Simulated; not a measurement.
The system is CrAuS2.

```
Au Cr S
1.0
     1.77062    1.02227    7.10803
    -1.77062    1.02227    7.10803
     0.00000   -2.04454    7.10803
Au Cr S
1 1 2
Cartesian
  0.0000 0.0000 0.0000
  0.0000 0.0000 10.6620
  0.0000 0.0000 2.2962
  0.0000 0.0000 19.0279
```

The cell comes from a database or a generator and needn't be the stable form of this composition.

```yaml
Program: an electronic-structure code
Task: single point
Functional: PBE
Potentials_or_basis: built-in PAW
Cutoff: "420 eV (not typed: the program's choice for these potentials)"
k_mesh: 9 × 9 × 9
Occupations: fermi-dirac, width 0.05 eV
Spin: collinear spin, ferromagnetic start
Starting_moments: "[0.0, 3.0, 0.0, 0.0] μB"
```

On this cell: pressure 0.8 GPa; largest force 0.253 eV/Å; net moment 3.00 μB per cell; site moments Au -0.00; Cr +2.66; S -0.04 μB; band gap on the k mesh 0.63 eV, indirect (least direct gap 1.21 eV).

The same run follows on a disturbed copy (atoms moved at random, drawn with an rms of 0.05 Å):

```
CELL_PARAMETERS angstrom
1.77062 1.02227 7.10803
-1.77062 1.02227 7.10803
0.00000 -2.04454 7.10803
ATOMIC_POSITIONS crystal
Au 0.99432 0.98915 0.00823
Cr 0.50805 0.50149 0.49140
S 0.10427 0.10650 0.11577
S 0.89979 0.89651 0.88298
```

What does the disturbed cell give?

The energy moves by +16.3 meV/atom; pressure 1.2 GPa; largest force 1.448 eV/Å; net moment 3.00 μB per cell; site moments Au -0.00; Cr +2.63; S -0.04 μB; band gap on the k mesh 0.59 eV, indirect (least direct gap 1.18 eV).

Forces in eV/Å, atoms in the order of the input:
```
Au  -0.024  0.048  1.447
Cr  -0.131 -0.223  0.138
S    0.120  0.254 -0.491
S    0.035 -0.080 -1.094
```

Stress tensor (GPa, compression positive):
```
 0.99  0.11 -0.17
 0.11  0.01 -0.96
-0.17 -0.96  2.69
```

Caveats: odd divisions of the mesh miss points on the zone boundary, where band edges often lie, so the gap on the mesh can be too wide; spin-orbit coupling is left out, which moves the levels of the heavy elements; a cell with one magnetic atom can't hold antiferromagnetic order, which such compounds often take.

A k mesh can miss the band edges.

Timing: of two timed runs behind this (PBE single point; inputs of 4 atoms), the shorter took 26 s of wall time and the longer 3.4 min, on one thread of Intel Xeon at 2.3 GHz. Launch command: `dft run input.yaml --threads 1 --pin off --max-ram 3584MiB --backend cpu --events-out ev --progress --plain --runs-dir out`. The hosts were shared, and the program was a development build.
